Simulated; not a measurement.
# NaCl: a tetragonal deformation path, part 2 of 2

The task, for NaCl: follow a tetragonal deformation at fixed volume.

DFT PBEsol, scalar-relativistic, plane waves, PAW. The steps go on from the part before.

## Step 9: At ρ = 1.300

input.yaml reads:

```yaml
crystal:
  lattice:
    - [3.2089177549, 0.0, 0.0]
    - [0.0, 3.2089177549, 0.0]
    - [0.0, 0.0, 4.1715930813]
  atoms:
    - { symbol: Na, position: [0.0, 0.0, 0.0] }
    - { symbol: Cl, position: [0.5, 0.5, 0.5] }
basis:
  ecutwfc: 420
kpoints:
  mp_grid: { grid: [8, 8, 8] }
hamiltonian:
  xc: pbesol
scf:
  occupations: { method: gaussian, width: 0.05 }
output:
  forces: true
  stress: true
  eigenvalues: true
```

Started as:

```bash
dft run input.yaml --threads 1 --pin off --max-ram 1228MiB --backend cpu --events-out ev --progress --plain --runs-dir out
```

The log of the run, cut to the lines that bear on the results:

```text
Warning: RAYON_NUM_THREADS=1 ignored (pool sized by the plan → 1); use --threads N
[...]
Pseudopotentials: kind: paw
Pseudopotential: Na, paw, valence charge 9, recommended cutoff 420 eV (normal), Na.paw
Pseudopotential: Cl, paw, valence charge 7, recommended cutoff 420 eV (normal), Cl.paw
Functional definition: PBEsol
[...]
Crystal: 2 atoms, lattice volume = 42.956 Å³
Basis set: ecut = 420 eV, 837 PW (Γ), exchange–correlation on 48×48×60 points (8 copies of the dense FFT grid, shifted against one another)
Bands: 12, of which v1, the nominal top of the filled ones, is band 8 counted from 1 (7 counted from 0)
Symmetry: 16 space group operations
Space group: P4/mmm (ITA 123), of the structure as read, at distance tolerance 3.5e-5 Å
k-points: 75 of 512
[...]
SCF iter   1: F=—  HF=-2539.566547 eV  |F-HF|=—  |Δ(HF+E_count)|=         —  Δρ=3.38e-3  dr2=5.76e-3  ethr=1.77e-3  ⟨swp⟩=6.4  Hψ=5373  notcnv=0
[...]
SCF iter   7: F=-2539.563334 eV  HF=-2539.563334 eV  |F-HF|=3.50e-10  |Δ(HF+E_count)|=   4.91e-8  Δρ=9.37e-7  dr2=6.87e-10  ethr=6.25e-10  ⟨swp⟩=4.7  Hψ=3433  notcnv=0
[...]
SCF converged after 7 iterations
Free energy (F): -2539.563334 eV
[...]
E sigma→0 (E₀):  -2539.563334 eV
Fermi energy:    4.319552 eV
[...]
--- Forces (eV/Å), atoms counted from 1 ---
  atom   1  Na    -0.00000000     0.00000000     0.00000000
  atom   2  Cl     0.00000000     0.00000000     0.00000000
[...]
--- Stress (GPa, compression-positive) ---
        6.425079       0.000000       0.000000
        0.000000       6.425079       0.000000
        0.000000       0.000000     -12.987590
  P = ⅓ Tr σ = -0.0458 GPa (-0.458 kbar)
--- Band table (eV; the first three rows and the last of 75) ---
  k-point 0: bands = ["-47.8676", "-19.9354", "-19.9354", "-19.8851", "-10.9176", "0.7793", "2.8549", "2.8549", "5.3464", "10.7234", "12.0408", "15.5652"]
[...]
```

It took 2.4 s on 1 thread of an Arm CPU, shared host; peak memory 0.3 GiB.

## Step 10: At ρ = 0.920

input.yaml: that of step 9 with these lines changed.

```diff
@@ -2,5 +2,5 @@
   lattice:
-    - [3.2089177549, 0.0, 0.0]
-    - [0.0, 3.2089177549, 0.0]
-    - [0.0, 0.0, 4.1715930813]
+    - [3.6008947518, 0.0, 0.0]
+    - [0.0, 3.6008947518, 0.0]
+    - [0.0, 0.0, 3.3128231717]
   atoms:
```

Started as:

```bash
dft run input.yaml --threads 1 --pin off --max-ram 1228MiB --backend cpu --events-out ev --progress --plain --runs-dir out
```

The log of the run, cut to the lines that bear on the results:

```text
Warning: RAYON_NUM_THREADS=1 ignored (pool sized by the plan → 1); use --threads N
[...]
[... 4 set-up lines as earlier in the session ...]
[...]
Crystal: 2 atoms, lattice volume = 42.956 Å³
Basis set: ecut = 420 eV, 843 PW (Γ), exchange–correlation on 50×50×48 points (8 copies of the dense FFT grid, shifted against one another)
Bands: 12, of which v1, the nominal top of the filled ones, is band 8 counted from 1 (7 counted from 0)
[... 2 set-up lines as earlier in the session ...]
k-points: 75 of 512
[...]
SCF iter   1: F=—  HF=-2539.966065 eV  |F-HF|=—  |Δ(HF+E_count)|=         —  Δρ=3.20e-3  dr2=5.03e-3  ethr=1.77e-3  ⟨swp⟩=5.8  Hψ=5318  notcnv=0
[...]
SCF iter   7: F=-2539.962617 eV  HF=-2539.962617 eV  |F-HF|=1.48e-9  |Δ(HF+E_count)|=   3.12e-8  Δρ=1.91e-6  dr2=2.66e-9  ethr=6.25e-10  ⟨swp⟩=4.0  Hψ=2617  notcnv=0
[...]
SCF converged after 7 iterations
Free energy (F): -2539.962617 eV
[...]
E sigma→0 (E₀):  -2539.962617 eV
Fermi energy:    4.371009 eV
[...]
--- Forces (eV/Å), atoms counted from 1 ---
  atom   1  Na     0.00000000     0.00000000     0.00000000
  atom   2  Cl     0.00000000    -0.00000000    -0.00000000
[...]
--- Stress (GPa, compression-positive) ---
       -3.186479       0.000000       0.000000
        0.000000      -3.186479       0.000000
        0.000000       0.000000       3.180718
  P = ⅓ Tr σ = -1.0641 GPa (-10.641 kbar)
--- Band table (eV; the first three rows and the last of 75) ---
  k-point 0: bands = ["-47.5718", "-19.6407", "-19.6287", "-19.6287", "-11.0705", "1.5768", "1.5768", "2.3151", "6.0569", "10.2705", "11.1382", "17.0350"]
[...]
```

It took 2.9 s on 1 thread of an Arm CPU, shared host; peak memory 0.3 GiB.

## Step 11: At ρ = 1.100

input.yaml: that of step 10 with these lines changed.

```diff
@@ -2,5 +2,5 @@
   lattice:
-    - [3.6008947518, 0.0, 0.0]
-    - [0.0, 3.6008947518, 0.0]
-    - [0.0, 0.0, 3.3128231717]
+    - [3.3926740887, 0.0, 0.0]
+    - [0.0, 3.3926740887, 0.0]
+    - [0.0, 0.0, 3.7319414976]
   atoms:
```

Started as:

```bash
dft run input.yaml --threads 1 --pin off --max-ram 1228MiB --backend cpu --events-out ev --progress --plain --runs-dir out
```

The log of the run, cut to the lines that bear on the results:

```text
[...]
SCF converged after 7 iterations
Free energy (F): -2539.950873 eV
[...]
E sigma→0 (E₀):  -2539.950873 eV
Fermi energy:    4.278955 eV
[...]
--- Forces (eV/Å), atoms counted from 1 ---
  atom   1  Na    -0.00000000     0.00000000     0.00000000
  atom   2  Cl     0.00000000    -0.00000000    -0.00000000
[...]
--- Stress (GPa, compression-positive) ---
        1.221620       0.000000       0.000000
        0.000000       1.221620       0.000000
        0.000000       0.000000      -5.607857
  P = ⅓ Tr σ = -1.0549 GPa (-10.549 kbar)
--- Band table (eV; the first three rows and the last of 75) ---
  k-point 0: bands = ["-47.5819", "-19.6483", "-19.6483", "-19.6314", "-11.0630", "1.3143", "2.0955", "2.0955", "6.0194", "10.3735", "11.0948", "16.9089"]
[...]
```

Wall time 2.7 s (1 thread of an Arm CPU, shared host); peak memory 0.3 GiB.

## Step 12: ρ = 0.650

input.yaml: that of step 11 with these lines changed.

```diff
@@ -2,5 +2,5 @@
   lattice:
-    - [3.3926740887, 0.0, 0.0]
-    - [0.0, 3.3926740887, 0.0]
-    - [0.0, 0.0, 3.7319414976]
+    - [4.0429830267, 0.0, 0.0]
+    - [0.0, 4.0429830267, 0.0]
+    - [0.0, 0.0, 2.6279389674]
   atoms:
```

Started as:

```bash
dft run input.yaml --threads 1 --pin off --max-ram 1228MiB --backend cpu --events-out ev --progress --plain --runs-dir out
```

The log of the run, cut to the lines that bear on the results:

```text
Warning: RAYON_NUM_THREADS=1 ignored (pool sized by the plan → 1); use --threads N
[...]
[... 4 set-up lines as earlier in the session ...]
[...]
Crystal: 2 atoms, lattice volume = 42.956 Å³
Basis set: ecut = 420 eV, 825 PW (Γ), exchange–correlation on 60×60×36 points (8 copies of the dense FFT grid, shifted against one another)
Bands: 12, of which v1, the nominal top of the filled ones, is band 8 counted from 1 (7 counted from 0)
[... 2 set-up lines as earlier in the session ...]
k-points: 75 of 512
[...]
SCF iter   1: F=—  HF=-2538.435826 eV  |F-HF|=—  |Δ(HF+E_count)|=         —  Δρ=2.46e-3  dr2=2.10e-3  ethr=1.77e-3  ⟨swp⟩=6.2  Hψ=5318  notcnv=0
[...]
SCF iter   7: F=-2538.434738 eV  HF=-2538.434738 eV  |F-HF|=1.19e-8  |Δ(HF+E_count)|=   1.57e-7  Δρ=5.20e-6  dr2=1.73e-8  ethr=6.25e-10  ⟨swp⟩=3.0  Hψ=3179  notcnv=0
[...]
SCF converged after 7 iterations
Free energy (F): -2538.434738 eV
[...]
E sigma→0 (E₀):  -2538.433408 eV
Entropy (-TS):   -0.002660 eV (-1.330 meV/atom)
Fermi energy:    5.936146 eV
[...]
--- Forces (eV/Å), atoms counted from 1 ---
  atom   1  Na    -0.00000000     0.00000000     0.00000000
  atom   2  Cl     0.00000000    -0.00000000     0.00000000
[...]
--- Stress (GPa, compression-positive) ---
       -8.719415       0.000000       0.000000
        0.000000      -8.719415       0.000000
        0.000000       0.000000      34.307954
  P = ⅓ Tr σ = 5.6230 GPa (56.230 kbar)
--- Band table (eV; the first three rows and the last of 75) ---
  k-point 0: bands = ["-48.2811", "-20.2981", "-20.2981", "-20.2489", "-11.1794", "0.9528", "0.9528", "4.9898", "5.8768", "9.0523", "14.3054", "14.5259"]
[...]
```

It took 2.9 s on 1 thread of an Arm CPU, shared host; peak memory 0.3 GiB.

## Step 13: At ρ = 1.500

input.yaml: that of step 12 with these lines changed.

```diff
@@ -2,5 +2,5 @@
   lattice:
-    - [4.0429830267, 0.0, 0.0]
-    - [0.0, 4.0429830267, 0.0]
-    - [0.0, 0.0, 2.6279389674]
+    - [3.0594447678, 0.0, 0.0]
+    - [0.0, 3.0594447678, 0.0]
+    - [0.0, 0.0, 4.5891671517]
   atoms:
```

Started as:

```bash
dft run input.yaml --threads 1 --pin off --max-ram 1228MiB --backend cpu --events-out ev --progress --plain --runs-dir out
```

The log of the run, cut to the lines that bear on the results:

```text
Warning: RAYON_NUM_THREADS=1 ignored (pool sized by the plan → 1); use --threads N
[...]
[... 4 set-up lines as earlier in the session ...]
[...]
Crystal: 2 atoms, lattice volume = 42.956 Å³
Basis set: ecut = 420 eV, 839 PW (Γ), exchange–correlation on 48×48×64 points (8 copies of the dense FFT grid, shifted against one another)
Bands: 12, of which v1, the nominal top of the filled ones, is band 8 counted from 1 (7 counted from 0)
[... 2 set-up lines as earlier in the session ...]
k-points: 75 of 512
[...]
SCF iter   1: F=—  HF=-2538.911244 eV  |F-HF|=—  |Δ(HF+E_count)|=         —  Δρ=2.78e-3  dr2=2.67e-3  ethr=1.77e-3  ⟨swp⟩=6.3  Hψ=5312  notcnv=0
[...]
SCF iter   6: F=-2538.909593 eV  HF=-2538.909593 eV  |F-HF|=2.10e-9  |Δ(HF+E_count)|=   1.58e-8  Δρ=4.05e-6  dr2=6.95e-9  ethr=6.25e-10  ⟨swp⟩=3.0  Hψ=3239  notcnv=0
[...]
SCF converged after 6 iterations
Free energy (F): -2538.909593 eV
[...]
E sigma→0 (E₀):  -2538.909592 eV
Entropy (-TS):   -0.000002 eV (-0.001 meV/atom)
Fermi energy:    4.358182 eV
[...]
--- Forces (eV/Å), atoms counted from 1 ---
  atom   1  Na    -0.00000000    -0.00000000     0.00000000
  atom   2  Cl     0.00000000     0.00000000     0.00000000
[...]
--- Stress (GPa, compression-positive) ---
       12.332573       0.000000       0.000000
        0.000000      12.332573       0.000000
        0.000000       0.000000     -19.683971
  P = ⅓ Tr σ = 1.6604 GPa (16.604 kbar)
--- Band table (eV; the first three rows and the last of 75) ---
  k-point 0: bands = ["-48.3271", "-20.3890", "-20.3890", "-20.3113", "-10.6788", "0.5663", "3.7414", "3.7414", "4.4586", "11.6058", "12.9881", "14.5153"]
[...]
```

Run time: 2.5 s. Hardware: 1 thread of an Arm CPU, shared host; peak memory 0.3 GiB.

## Step 14: Point ρ = 0.960

input.yaml: that of step 13 with these lines changed.

```diff
@@ -2,5 +2,5 @@
   lattice:
-    - [3.0594447678, 0.0, 0.0]
-    - [0.0, 3.0594447678, 0.0]
-    - [0.0, 0.0, 4.5891671517]
+    - [3.5501711678, 0.0, 0.0]
+    - [0.0, 3.5501711678, 0.0]
+    - [0.0, 0.0, 3.4081643211]
   atoms:
```

Started as:

```bash
dft run input.yaml --threads 1 --pin off --max-ram 1228MiB --backend cpu --events-out ev --progress --plain --runs-dir out
```

The log of the run, cut to the lines that bear on the results:

```text
[...]
SCF converged after 7 iterations
Free energy (F): -2539.998260 eV
[...]
E sigma→0 (E₀):  -2539.998260 eV
Fermi energy:    4.285603 eV
[...]
--- Forces (eV/Å), atoms counted from 1 ---
  atom   1  Na    -0.00000000     0.00000000     0.00000000
  atom   2  Cl     0.00000000     0.00000000     0.00000000
[...]
--- Stress (GPa, compression-positive) ---
       -2.200682       0.000000       0.000000
        0.000000      -2.200682       0.000000
        0.000000       0.000000       0.836904
  P = ⅓ Tr σ = -1.1882 GPa (-11.882 kbar)
--- Band table (eV; the first three rows and the last of 75) ---
  k-point 0: bands = ["-47.5469", "-19.6131", "-19.6068", "-19.6068", "-11.0795", "1.6770", "1.6770", "2.0304", "6.1081", "10.4506", "10.8499", "17.4109"]
[...]
```

Wall time 2.7 s (1 thread of an Arm CPU, shared host); peak memory 0.3 GiB.

## Step 15: Point ρ = 1.050

input.yaml: that of step 14 with these lines changed.

```diff
@@ -2,5 +2,5 @@
   lattice:
-    - [3.5501711678, 0.0, 0.0]
-    - [0.0, 3.5501711678, 0.0]
-    - [0.0, 0.0, 3.4081643211]
+    - [3.4456931851, 0.0, 0.0]
+    - [0.0, 3.4456931851, 0.0]
+    - [0.0, 0.0, 3.6179778443]
   atoms:
```

Started as:

```bash
dft run input.yaml --threads 1 --pin off --max-ram 1228MiB --backend cpu --events-out ev --progress --plain --runs-dir out
```

The log of the run, cut to the lines that bear on the results:

```text
[...]
SCF converged after 7 iterations
Free energy (F): -2539.993880 eV
[...]
E sigma→0 (E₀):  -2539.993880 eV
Fermi energy:    4.248769 eV
[...]
--- Forces (eV/Å), atoms counted from 1 ---
  atom   1  Na    -0.00000000     0.00000000     0.00000000
  atom   2  Cl     0.00000000    -0.00000000     0.00000000
[...]
--- Stress (GPa, compression-positive) ---
       -0.006047       0.000000       0.000000
        0.000000      -0.006047       0.000000
        0.000000       0.000000      -3.521451
  P = ⅓ Tr σ = -1.1778 GPa (-11.778 kbar)
--- Band table (eV; the first three rows and the last of 75) ---
  k-point 0: bands = ["-47.5503", "-19.6149", "-19.6149", "-19.6066", "-11.0777", "1.5278", "1.9342", "1.9342", "6.0984", "10.4554", "10.8625", "17.3580"]
[...]
```

Wall time 2.6 s (1 thread of an Arm CPU, shared host); peak memory 0.3 GiB.

## Step 16: The scan collected

Collected from the runs (energy zero: the undisturbed cell):

| ρ | ΔE (meV/atom) | pressure (GPa) | gap on the mesh (eV) | space group |
| --- | --- | --- | --- | --- |
| 0.650 | 787.3 | 5.6 | 0.00 | P4/mmm |
| 0.707 | 480.1 | 3.0 | 0.28 | P4/mmm |
| 0.780 | 227.5 | 0.6 | 1.70 | P4/mmm |
| 0.850 | 92.1 | -0.5 | 2.69 | P4/mmm |
| 0.920 | 23.3 | -1.1 | 3.37 | P4/mmm |
| 0.960 | 5.5 | -1.2 | 3.64 | P4/mmm |
| 1.000 | 0.0 | -1.2 | 3.84 | Pm-3m |
| 1.050 | 7.7 | -1.2 | 3.70 | P4/mmm |
| 1.100 | 29.2 | -1.1 | 3.48 | P4/mmm |
| 1.200 | 106.7 | -0.6 | 2.85 | P4/mmm |
| 1.300 | 223.0 | 0.0 | 2.05 | P4/mmm |
| 1.414 | 395.3 | 0.8 | 1.03 | P4/mmm |
| 1.500 | 549.8 | 1.7 | 0.22 | P4/mmm |

Where the gap reads zero, the mesh chosen for the insulator is on the coarse side.

## Step 17: Outcome

This closing draws on all 2 parts.

```
     quantity                        value
highest point  787.3 meV/atom at ρ = 0.650
```

What this shows: No sampled point lies below the undisturbed cell. No sampled point inside the path is a dip, apart from those named. The gap on the mesh, 3.84 eV at the start, reads zero at ρ = 0.650. Spin polarisation is off in the runs that give these values; a magnetic solution could lie lower.
